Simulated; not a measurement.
# Cu3Pd: other elements on the same sites, part 2 of 3

The structure type of Cu3Pd is kept and its elements are changed: Pd → Ni; Cu → Sn. Wanted are volume, gap and formation energy of each.

DFT PBEsol, scalar-relativistic, plane waves, PAW. The steps go on from the part before.

## Step 4: Relaxing cell and atoms (Cu3Ni)

The input, input.yaml:

```yaml
crystal:
  lattice:
    - [3.5847342439, 0.0, 0.0]
    - [0.0, 3.5847342439, 0.0]
    - [0.0, 0.0, 3.5847342439]
  atoms:
    - { symbol: Cu, position: [0.0, 0.5, 0.5] }
    - { symbol: Cu, position: [0.5, 0.0, 0.5] }
    - { symbol: Cu, position: [0.5, 0.5, 0.0] }
    - { symbol: Ni, position: [0.0, 0.0, 0.0] }
basis:
  ecutwfc: 420
kpoints:
  mp_grid: { grid: [12, 12, 12] }
hamiltonian:
  xc: pbesol
scf:
  occupations: { method: gaussian, width: 0.1 }
output:
  forces: true
  stress: true
  eigenvalues: true
relax:
  adjacent_minimum: "off"
  f_tol: 0.01
  max_steps: 60
  cell: { stress_tol: 0.1 }
```

Run with:

```sh
$ dft run input.yaml --threads 1 --pin off --max-ram 2560MiB --backend cpu --events-out ev --progress --plain --runs-dir out
```

The program printed:

```text
Warning: RAYON_NUM_THREADS=1 ignored (pool sized by the plan → 1); use --threads N
Engine: dft, aarch64-unknown-linux-gnu
Pseudopotentials: kind: paw
Pseudopotential: Cu, paw, valence charge 19, recommended cutoff 420 eV (normal), Cu.paw
Pseudopotential: Ni, paw, valence charge 18, recommended cutoff 420 eV (normal), Ni.paw
Functional definition: PBEsol
  exchange = pbesol_x
  correlation = pbesol_c
Crystal: 4 atoms, lattice volume = 46.065 Å³
Basis set: ecut = 420 eV, 895 PW (Γ), exchange–correlation on 48×48×48 points (8 copies of the dense FFT grid, shifted against one another)
Bands: 45, of which v1, the nominal top of the filled ones, is band 38 counted from 1 (37 counted from 0)
Symmetry: 48 space group operations
Space group: Pm-3m (ITA 221), of the structure as read, at distance tolerance 3.6e-5 Å
k-points: 84 of 1728
Non-local potential: Cu, projectors of the file, l = 0: 3, l = 1: 2, l = 2: 3, l = 3: 1
Non-local potential: Ni, projectors of the file, l = 0: 3, l = 1: 2, l = 2: 3, l = 3: 1
PAW form: soft (Blöchl's): semilocal exchange-correlation on the pseudo side does not see the compensation charge
PAW frozen core: Cu, regenerated for the run's functional, and the local potential with it (the file was generated under x = pbe(κ = 0.804, μ = 0.2195149727645171), c = pbe(β = 0.06672455060314922))
PAW frozen core: Ni, regenerated for the run's functional, and the local potential with it (the file was generated under x = pbe(κ = 0.804, μ = 0.2195149727645171), c = pbe(β = 0.06672455060314922))
PAW one-centre angular grid: Cu, 590 points (default); XC on 64 Gauss nodes
PAW one-centre angular grid: Ni, 590 points (default); XC on 64 Gauss nodes
Initial density: superposition of atomic densities (neutral atoms: chi_scale 0, normalization atom), corrected by the library's trained network
Initial wavefunctions: pseudopotential atomic-orbital guess
Functional: x = pbesol(κ = 0.804, μ = 0.12345679012345678), c = pbesol(β = 0.046)
SCF iter   1: F=—  HF=-25571.220942 eV  |F-HF|=—  |Δ(HF+E_count)|=         —  Δρ=2.11e-2  dr2=1.08e-1  ethr=1.77e-3  ⟨swp⟩=5.3  Hψ=11935  notcnv=0  defer=56
preconditioner: auto → Kerker (q_TF=auto, 2.959 Å⁻¹)  [metal: Δε(μ)=0.063 eV  Ē_g=9.459 eV  σ=0.100 eV  W_gap=0.33  n_scr=18 (ndim 8)  ℏωp=35.9 eV  f_vac=0.000  D(μ)=1.75/eV (n_scr^D=18)]
SCF iter   2: F=—  HF=-25571.198324 eV  |F-HF|=—  |Δ(HF+E_count)|=   2.26e-2  Δρ=3.83e-3  dr2=3.56e-3  ethr=1.44e-4  ⟨swp⟩=2.0  Hψ=6509  notcnv=0  defer=162
SCF iter   3: F=—  HF=-25571.197112 eV  |F-HF|=—  |Δ(HF+E_count)|=   1.21e-3  Δρ=2.42e-3  dr2=1.80e-3  ethr=4.74e-6  ⟨swp⟩=2.6  Hψ=6655  notcnv=0  defer=162
SCF iter   4: F=—  HF=-25571.196526 eV  |F-HF|=—  |Δ(HF+E_count)|=   5.86e-4  Δρ=3.49e-4  dr2=5.85e-5  ethr=2.40e-6  ⟨swp⟩=2.4  Hψ=4966  notcnv=0  defer=162
SCF iter   5: F=—  HF=-25571.196484 eV  |F-HF|=—  |Δ(HF+E_count)|=   4.12e-5  Δρ=1.49e-4  dr2=7.41e-6  ethr=7.80e-8  ⟨swp⟩=2.1  Hψ=5480  notcnv=0  defer=162
SCF iter   6: F=—  HF=-25571.196490 eV  |F-HF|=—  |Δ(HF+E_count)|=   5.86e-6  Δρ=3.55e-5  dr2=4.15e-7  ethr=9.88e-9  ⟨swp⟩=2.1  Hψ=5372  notcnv=0  defer=162
SCF iter   7: F=—  HF=-25571.196490 eV  |F-HF|=—  |Δ(HF+E_count)|=   8.95e-8  Δρ=1.19e-5  dr2=1.02e-7  ethr=1.33e-10  ⟨swp⟩=8.6  Hψ=16147  notcnv=0
SCF iter   8: F=-25571.196490 eV  HF=-25571.196490 eV  |F-HF|=2.14e-8  |Δ(HF+E_count)|=   1.77e-8  Δρ=6.24e-6  dr2=2.08e-8  ethr=1.33e-10  ⟨swp⟩=3.7  Hψ=11464  notcnv=0
SCF 1 converged in 8 iterations: F = -25571.196490 eV  dr2 = 2.08e-8
relax step   1: F+E_penalty+E_count = -25571.19649034 eV  Δ(F+E_penalty+E_count) = +0.000e0 eV  max|allowed force component| = 6.081e-29 eV/Å  Δτ_max = 0.0000 Å  P = -7.210 GPa  Ω = 46.065 Å³  (8 SCF iters, dr2 threshold 1.00e-7 eV, accepted)
Crystal: 4 atoms, lattice volume = 45.015 Å³
Initial density: handed on by an earlier stage of this run
Initial wavefunctions: those handed on with the density
iter 1 solved again at ethr=1.39e-4 eV; its pass at ethr=3.10e-3 eV (dr2=1.04e-1 eV) is discarded
SCF iter   1: F=—  HF=-25571.243082 eV  |F-HF|=—  |Δ(HF+E_count)|=         —  Δρ=1.63e-2  dr2=1.04e-1  ethr=1.39e-4  ⟨swp⟩=1.4  Hψ=15593  notcnv=0
preconditioner: auto → Kerker (q_TF=auto, 2.971 Å⁻¹)  [metal: Δε(μ)=0.017 eV  Ē_g=9.683 eV  σ=0.100 eV  W_gap=0.09  n_scr=18 (ndim 8)  ℏωp=36.3 eV  f_vac=0.000  D(μ)=1.60/eV (n_scr^D=18)]
SCF iter   2: F=—  HF=-25571.234899 eV  |F-HF|=—  |Δ(HF+E_count)|=   8.18e-3  Δρ=4.47e-3  dr2=1.20e-2  ethr=1.39e-4  ⟨swp⟩=1.4  Hψ=3819  notcnv=0
SCF iter   3: F=—  HF=-25571.233239 eV  |F-HF|=—  |Δ(HF+E_count)|=   1.66e-3  Δρ=2.25e-3  dr2=3.27e-3  ethr=1.60e-5  ⟨swp⟩=1.0  Hψ=3780  notcnv=0
SCF iter   4: F=—  HF=-25571.232896 eV  |F-HF|=—  |Δ(HF+E_count)|=   3.43e-4  Δρ=5.62e-4  dr2=1.30e-4  ethr=4.35e-6  ⟨swp⟩=1.0  Hψ=3780  notcnv=0
SCF iter   5: F=—  HF=-25571.232891 eV  |F-HF|=—  |Δ(HF+E_count)|=   4.77e-6  Δρ=2.13e-4  dr2=1.54e-5  ethr=1.74e-7  ⟨swp⟩=2.0  Hψ=5552  notcnv=0
SCF iter   6: F=—  HF=-25571.232883 eV  |F-HF|=—  |Δ(HF+E_count)|=   8.36e-6  Δρ=9.54e-5  dr2=6.39e-6  ethr=2.05e-8  ⟨swp⟩=2.0  Hψ=5571  notcnv=0
SCF iter   7: F=-25571.232882 eV  HF=-25571.232882 eV  |F-HF|=1.21e-7  |Δ(HF+E_count)|=   8.40e-7  Δρ=1.50e-5  dr2=1.66e-7  ethr=5.33e-10  ⟨swp⟩=3.4  Hψ=14808  notcnv=0
SCF 2 converged in 7 iterations: F = -25571.232882 eV  dr2 = 1.66e-7
relax step   2: F+E_penalty+E_count = -25571.23288156 eV  Δ(F+E_penalty+E_count) = -3.639e-2 eV  max|allowed force component| = 7.152e-29 eV/Å  Δτ_max = 0.0000 Å  P = -3.622 GPa  Ω = 45.015 Å³  energy of the carried Pulay correction = +6.269e-4 eV  (7 SCF iters, dr2 threshold 4.00e-7 eV, accepted)
Crystal: 4 atoms, lattice volume = 44.003 Å³
Basis set: ecut = 420 eV, 847 PW (Γ), exchange–correlation on 48×48×48 points (8 copies of the dense FFT grid, shifted against one another)
iter 1 solved again at ethr=1.31e-4 eV; its pass at ethr=3.10e-3 eV (dr2=9.79e-2 eV) is discarded
SCF iter   1: F=—  HF=-25571.253881 eV  |F-HF|=—  |Δ(HF+E_count)|=         —  Δρ=1.60e-2  dr2=9.79e-2  ethr=1.31e-4  ⟨swp⟩=1.4  Hψ=15568  notcnv=0
preconditioner: auto → Kerker (q_TF=auto, 2.982 Å⁻¹)  [metal: Δε(μ)=0.035 eV  Ē_g=9.873 eV  σ=0.100 eV  W_gap=0.20  n_scr=18 (ndim 8)  ℏωp=36.7 eV  f_vac=0.000  D(μ)=1.57/eV (n_scr^D=18)]
SCF iter   2: F=—  HF=-25571.246044 eV  |F-HF|=—  |Δ(HF+E_count)|=   7.84e-3  Δρ=4.37e-3  dr2=1.13e-2  ethr=1.31e-4  ⟨swp⟩=1.4  Hψ=3821  notcnv=0
SCF iter   3: F=—  HF=-25571.244442 eV  |F-HF|=—  |Δ(HF+E_count)|=   1.60e-3  Δρ=2.24e-3  dr2=3.17e-3  ethr=1.50e-5  ⟨swp⟩=1.0  Hψ=3780  notcnv=0
SCF iter   4: F=—  HF=-25571.244108 eV  |F-HF|=—  |Δ(HF+E_count)|=   3.34e-4  Δρ=5.73e-4  dr2=1.32e-4  ethr=4.22e-6  ⟨swp⟩=1.0  Hψ=3781  notcnv=0
SCF iter   5: F=—  HF=-25571.244110 eV  |F-HF|=—  |Δ(HF+E_count)|=   2.28e-6  Δρ=2.22e-4  dr2=1.64e-5  ethr=1.76e-7  ⟨swp⟩=2.0  Hψ=5555  notcnv=0
SCF iter   6: F=—  HF=-25571.244101 eV  |F-HF|=—  |Δ(HF+E_count)|=   9.08e-6  Δρ=9.53e-5  dr2=6.25e-6  ethr=2.18e-8  ⟨swp⟩=2.0  Hψ=5573  notcnv=0
SCF iter   7: F=-25571.244100 eV  HF=-25571.244100 eV  |F-HF|=1.31e-7  |Δ(HF+E_count)|=   8.95e-7  Δρ=1.51e-5  dr2=1.65e-7  ethr=5.33e-10  ⟨swp⟩=3.5  Hψ=14922  notcnv=0
SCF 3 converged in 7 iterations: F = -25571.244100 eV  dr2 = 1.65e-7
relax step   3: F+E_penalty+E_count = -25571.24410006 eV  Δ(F+E_penalty+E_count) = -1.122e-2 eV  max|allowed force component| = 1.144e-29 eV/Å  Δτ_max = 0.0000 Å  P = +0.358 GPa  Ω = 44.003 Å³  energy of the carried Pulay correction = +1.245e-3 eV  (7 SCF iters, dr2 threshold 4.00e-7 eV, accepted)
Crystal: 4 atoms, lattice volume = 44.092 Å³
iter 1 solved again at ethr=1.14e-6 eV; its pass at ethr=3.10e-3 eV (dr2=8.54e-4 eV) is discarded
SCF iter   1: F=—  HF=-25571.244269 eV  |F-HF|=—  |Δ(HF+E_count)|=         —  Δρ=1.47e-3  dr2=8.29e-4  ethr=1.14e-6  ⟨swp⟩=1.0  Hψ=11673  notcnv=0
preconditioner: auto → Kerker (q_TF=auto, 2.981 Å⁻¹)  [metal: Δε(μ)=0.070 eV  Ē_g=9.896 eV  σ=0.100 eV  W_gap=0.35  n_scr=18 (ndim 8)  ℏωp=36.7 eV  f_vac=0.000  D(μ)=1.59/eV (n_scr^D=18)]
SCF iter   2: F=—  HF=-25571.244208 eV  |F-HF|=—  |Δ(HF+E_count)|=   6.14e-5  Δρ=4.14e-4  dr2=9.76e-5  ethr=1.11e-6  ⟨swp⟩=1.0  Hψ=3780  notcnv=0
SCF iter   3: F=—  HF=-25571.244142 eV  |F-HF|=—  |Δ(HF+E_count)|=   6.54e-5  Δρ=2.04e-4  dr2=2.62e-5  ethr=1.30e-7  ⟨swp⟩=1.0  Hψ=3780  notcnv=0
SCF iter   4: F=—  HF=-25571.244140 eV  |F-HF|=—  |Δ(HF+E_count)|=   2.34e-6  Δρ=5.24e-5  dr2=1.07e-6  ethr=3.49e-8  ⟨swp⟩=1.0  Hψ=3781  notcnv=0
iter 5 did not close the SCF: its close was put off for the readings that it lacked (scf_convergence_deferred on its scf_iter line)
SCF iter   5: F=-25571.244140 eV  HF=-25571.244140 eV  |F-HF|=1.60e-7  |Δ(HF+E_count)|=   4.40e-7  Δρ=2.08e-5  dr2=1.21e-7  ethr=1.42e-9  ⟨swp⟩=2.1  Hψ=6089  notcnv=0
SCF iter   6: F=-25571.244140 eV  HF=-25571.244140 eV  |F-HF|=3.09e-8  |Δ(HF+E_count)|=   6.89e-8  Δρ=7.72e-6  dr2=4.25e-8  ethr=1.61e-10  ⟨swp⟩=2.8  Hψ=13462  notcnv=0
SCF 4 converged in 6 iterations: F = -25571.244140 eV  dr2 = 4.25e-8
relax step   4: F+E_penalty+E_count = -25571.24414027 eV  Δ(F+E_penalty+E_count) = -4.021e-5 eV  max|allowed force component| = 9.466e-30 eV/Å  Δτ_max = 0.0000 Å  P = -0.015 GPa  Ω = 44.092 Å³  energy of the carried Pulay correction = +1.190e-3 eV  (6 SCF iters, dr2 threshold 3.20e-7 eV, accepted)
Initial wavefunctions: pseudopotential atomic-orbital guess (no wavefunctions were taken with the density)
iter 1 solved again at ethr=4.42e-9 eV; its pass at ethr=3.10e-3 eV (dr2=3.31e-6 eV) is discarded
SCF iter   1: F=—  HF=-25571.242778 eV  |F-HF|=—  |Δ(HF+E_count)|=         —  Δρ=1.07e-4  dr2=6.96e-7  ethr=4.42e-9  ⟨swp⟩=3.9  Hψ=23402  notcnv=0
preconditioner: auto → Kerker (q_TF=auto, 2.981 Å⁻¹)  [metal: Δε(μ)=0.070 eV  Ē_g=9.893 eV  σ=0.100 eV  W_gap=0.35  n_scr=18 (ndim 8)  ℏωp=36.7 eV  f_vac=0.000  D(μ)=1.58/eV (n_scr^D=18)]
SCF iter   2: F=—  HF=-25571.242729 eV  |F-HF|=—  |Δ(HF+E_count)|=   4.96e-5  Δρ=8.65e-5  dr2=1.66e-6  ethr=9.28e-10  ⟨swp⟩=2.0  Hψ=6941  notcnv=0
SCF iter   3: F=—  HF=-25571.242729 eV  |F-HF|=—  |Δ(HF+E_count)|=   1.70e-7  Δρ=3.05e-5  dr2=1.98e-7  ethr=9.28e-10  ⟨swp⟩=2.6  Hψ=5487  notcnv=0
SCF iter   4: F=—  HF=-25571.242728 eV  |F-HF|=—  |Δ(HF+E_count)|=   7.42e-8  Δρ=1.19e-5  dr2=4.68e-8  ethr=2.63e-10  ⟨swp⟩=2.0  Hψ=5550  notcnv=0
SCF iter   5: F=—  HF=-25571.242728 eV  |F-HF|=—  |Δ(HF+E_count)|=   6.67e-9  Δρ=1.29e-6  dr2=5.23e-10  ethr=6.24e-11  ⟨swp⟩=1.0  Hψ=3816  notcnv=0
SCF iter   6: F=—  HF=-25571.242728 eV  |F-HF|=—  |Δ(HF+E_count)|=  5.28e-10  Δρ=7.20e-7  dr2=2.02e-10  ethr=1.00e-12  ⟨swp⟩=4.4  Hψ=14024  notcnv=0
SCF iter   7: F=-25571.242728 eV  HF=-25571.242728 eV  |F-HF|=2.18e-11  |Δ(HF+E_count)|=  7.28e-12  Δρ=1.74e-7  dr2=1.88e-11  ethr=1.00e-12  ⟨swp⟩=3.9  Hψ=11617  notcnv=0
SCF 5 converged in 7 iterations: F = -25571.242728 eV  dr2 = 1.88e-11
relax step   5: F+E_penalty+E_count = -25571.24272850 eV  Δ(F+E_penalty+E_count) = +1.412e-3 eV  max|allowed force component| = 2.613e-29 eV/Å  Δτ_max = 0.0000 Å  P = +0.021 GPa  Ω = 44.092 Å³  stress off target by 2.10e-2 GPa  SCF on the basis re-selected at this cell (its energy is not comparable with the rows above)  (7 SCF iters)
basis re-selected at this cell: Δ(F+E_penalty+E_count) = +1.412e-3 eV, ΔP = +0.036 GPa vs the last step (what re-selecting the basis moved, of the pressure what is left beyond the Pulay correction that the steps carried, after the strain that the cell walked since its last selection, with what the two solves' SCF thresholds leave and, on support functions, any second-order correction that the steps lacked; it is no measure of the basis error at this ecutwfc). This SCF's stress stands 2.10e-2 GPa from its target on what of the cell is left free (relax.cell.stress_tol is 1.00e-1 GPa) and its largest allowed force component is 2.61e-29 eV/Å (relax.f_tol is 1.00e-2 eV/Å): within both
SCF converged after 7 iterations
Free energy (F): -25571.242728 eV
Harris-Foulkes:  -25571.242728 eV  (|F-HF|=2.18e-11)
Internal energy: -25571.234812 eV  (E = F + TS)
E sigma→0 (E₀):  -25571.238770 eV
Entropy (-TS):   -0.007916 eV (-1.979 meV/atom)
Fermi energy:    17.728301 eV
--- Per-component energies (eV) ---
  E_band       = -1294.213889
  E_kinetic    = 1186.753948
  E_local      = -15235.977820  (includes V_loc(G=0)·N_el)
  E_nonlocal   = 1810.655490
  E_hartree    = 6635.937203
  E_xc         = -353.152373
  E_vxc        = -457.624463  (∫ρ·V_xc dr)
  E_paw        = -6472.975169  (= ΣΔE_a)
  E_vpaw       = -1869.896497  (= ΣTr[D̂ρ^β])
  E_aug_tail   = 0.001185  (compensation charges beyond the density's cutoff)
  E_ewald      = -13143.293173
  E_core_change = 0.815895  (= ΣΔE_core)
  E_smearing   = -0.007916  (= −TS)
  E_closure    = -0.000000  (closes the sum)
  Σ components = -25571.242728   (vs F -25571.242728, Δ=0.00e0)
--- Forces (eV/Å), atoms counted from 1 ---
  atom   1  Cu    -0.00000000     0.00000000    -0.00000000
  atom   2  Cu    -0.00000000    -0.00000000     0.00000000
  atom   3  Cu     0.00000000    -0.00000000     0.00000000
  atom   4  Ni     0.00000000     0.00000000     0.00000000
  max |Σ_I F_I| component: 1.33e-29 eV/Å
--- Stress (GPa, compression-positive) ---
        0.020991      -0.000000       0.000000
       -0.000000       0.020991      -0.000000
        0.000000       0.000000       0.020991
  P = ⅓ Tr σ = 0.0210 GPa (0.210 kbar)
--- Band table (eV; the first three rows and the last of 84) ---
  k-point 0: bands = ["-94.4358", "-94.4167", "-94.4167", "-84.4926", "-52.0022", "-52.0022", "-52.0022", "-51.9289", "-51.9289", "-51.9289", "-51.9042", "-51.9042", "-51.9042", "-45.0491", "-45.0491", "-45.0491", "8.2413", "12.7111", "12.9842", "12.9842", "13.3934", "13.3934", "13.3934", "15.0333", "15.0333", "15.0333", "15.8708", "15.8708", "16.3506", "16.4995", "16.4995", "16.4995", "17.2735", "17.2735", "17.6085", "17.6085", "17.6085", "19.5945", "19.5945", "19.5945", "25.9892", "25.9892", "26.0998", "31.5847", "31.5847"]
  k-point 1: bands = ["-94.4356", "-94.4170", "-94.4167", "-84.4926", "-52.0013", "-52.0013", "-52.0006", "-51.9291", "-51.9291", "-51.9290", "-51.9059", "-51.9049", "-51.9049", "-45.0492", "-45.0491", "-45.0491", "8.3304", "12.7390", "12.9959", "13.0315", "13.4176", "13.4195", "13.4195", "15.0067", "15.0502", "15.0502", "15.8423", "15.8768", "16.3243", "16.3877", "16.3877", "16.4995", "17.2331", "17.2538", "17.4752", "17.4752", "17.6070", "19.1202", "19.8816", "19.8816", "26.0158", "26.0813", "26.6868", "31.1948", "31.1948"]
  k-point 2: bands = ["-94.4347", "-94.4178", "-94.4166", "-84.4926", "-51.9987", "-51.9987", "-51.9961", "-51.9299", "-51.9299", "-51.9291", "-51.9107", "-51.9066", "-51.9066", "-45.0496", "-45.0492", "-45.0492", "8.5956", "12.7912", "13.0388", "13.1678", "13.4884", "13.4984", "13.4984", "14.9293", "15.0964", "15.0964", "15.7597", "15.8926", "16.0877", "16.0877", "16.2456", "16.4997", "17.0786", "17.2000", "17.2279", "17.2279", "17.6030", "18.1350", "20.5654", "20.5654", "26.0992", "26.1575", "28.2629", "30.0502", "30.0502"]
  k-point 83: bands = ["-94.4230", "-94.4230", "-94.4230", "-84.4925", "-52.0451", "-51.9772", "-51.9772", "-51.9772", "-51.9240", "-51.9240", "-51.8959", "-51.8959", "-51.8959", "-45.0502", "-45.0502", "-45.0502", "12.6900", "12.6900", "12.6900", "12.7138", "14.7478", "14.7478", "14.7478", "14.9961", "14.9961", "14.9961", "15.2692", "15.2692", "16.3512", "16.3512", "16.3512", "16.6812", "17.0145", "17.0145", "17.0145", "17.1691", "17.1691", "17.1691", "17.3871", "17.3871", "22.5054", "22.5054", "22.5054", "22.8615", "39.5935"]
--- Relaxed structure (4 steps of the walk, 4 accepted, 1 SCFs on fresh bases) ---
  F+E_penalty+E_count = -25571.24272850 eV   max|allowed force component| = 2.613e-29 eV/Å   (the final SCF, on the basis selected at the relaxed cell)
  cell:  # Å, volume = 44.0921 Å³
    - [3.5328102705361166, 5.1759367255406955e-34, 2.2469182684517753e-34]
    - [-2.5277830520082466e-34, 3.5328102705361166, 3.209883240645393e-35]
    - [-3.2098832406453924e-35, 3.209883240645393e-35, 3.5328102705361166]
  atoms:
    - { symbol: Cu, position: [3.637689652294124e-36, 0.5, 0.5] }
    - { symbol: Cu, position: [0.5, 4.372223139120689e-37, 0.5] }
    - { symbol: Cu, position: [0.5, 0.5, 1.2592002642458801e-36] }
    - { symbol: Ni, position: [3.637689652227702e-36, 1.1367780163305338e-36, -2.658311668965613e-36] }
```

Run time: 77 s. Hardware: 1 thread of Arm Neoverse N1, shared host; peak memory 0.42 GiB.

The steps of the relaxation:

| step | E - E(step 1) (eV/cell) | largest force component (eV/Å) | pressure (GPa) | volume (Å³) |
| --- | --- | --- | --- | --- |
| 1 | 0.0000 | 0.0000 | -7.21 | 46.06 |
| 2 | -0.0364 | 0.0000 | -3.62 | 45.02 |
| 3 | -0.0476 | 0.0000 | 0.36 | 44.00 |
| 4 | -0.0477 | 0.0000 | -0.01 | 44.09 |
| 5 | -0.0462 | 0.0000 | 0.02 | 44.09 |

Step 1 is the start. Step 5 repeats the geometry before it on a plane-wave basis chosen anew for that cell, so its energy need not be comparable with the rows above.

|  | before | after | change |
| --- | --- | --- | --- |
| a (Å) | 3.585 | 3.533 | -1.4 % |
| b (Å) | 3.585 | 3.533 | -1.4 % |
| c (Å) | 3.585 | 3.533 | -1.4 % |
| volume (Å³/atom) | 11.52 | 11.02 | -4.3 % |
| shortest distance (Å) | 2.535 | 2.498 | -1.4 % |
| space group (0.01 Å) | Pm-3m | Pm-3m | same |

Forces and stress were held to the start's 48 operations: a distortion of lower symmetry was not tested.

## Step 5: The substitution Cu → Sn

Sn3Pd starts from the relaxed positions of Cu3Pd, with all lengths scaled by 1.026, a guess from tabulated radii.

## Step 6: A first look at the start (Sn3Pd)

The input, input.yaml:

```yaml
crystal:
  lattice:
    - [3.7503058251, 0.0, 0.0]
    - [0.0, 3.7503058251, 0.0]
    - [0.0, 0.0, 3.7503058251]
  atoms:
    - { symbol: Sn, position: [0.0, 0.5, 0.5] }
    - { symbol: Sn, position: [0.5, 0.0, 0.5] }
    - { symbol: Sn, position: [0.5, 0.5, 0.0] }
    - { symbol: Pd, position: [0.0, 0.0, 0.0] }
basis:
  ecutwfc: 420
kpoints:
  mp_grid: { grid: [6, 6, 6] }
hamiltonian:
  xc: pbesol
scf:
  occupations: { method: gaussian, width: 0.1 }
output:
  forces: true
  stress: true
  eigenvalues: true
```

Run with:

```sh
$ dft run input.yaml --threads 1 --pin off --max-ram 2560MiB --backend cpu --events-out ev --progress --plain --runs-dir out
```

The program printed (excerpt; [...] marks lines left out):

```text
[...]
SCF converged after 7 iterations
Free energy (F): -24746.073884 eV
[...]
E sigma→0 (E₀):  -24746.067486 eV
Entropy (-TS):   -0.012797 eV (-3.199 meV/atom)
Fermi energy:    26.138072 eV
[...]
--- Forces (eV/Å), atoms counted from 1 ---
  atom   1  Sn     0.00000000    -0.00000000    -0.00000000
  atom   2  Sn     0.00000000    -0.00000000     0.00000000
  atom   3  Sn     0.00000000    -0.00000000     0.00000000
  atom   4  Pd     0.00000000    -0.00000000    -0.00000000
[...]
--- Stress (GPa, compression-positive) ---
      148.519701       0.000000       0.000000
       -0.000000     148.519701       0.000000
        0.000000       0.000000     148.519701
  P = ⅓ Tr σ = 148.5197 GPa (1485.197 kbar)
--- Band table (eV; the first three rows and the last of 20) ---
[...]
```

Wall time 4.6 s (1 thread of Arm Neoverse N1, shared host); peak memory 0.33 GiB.

The probe gives pressure 148.5 GPa, largest force 0.00 eV/Å, gap on this mesh none (metal). Stress or forces are large, so a loose relaxation on a coarse mesh comes first.

(Continued in part 3 of 3.)
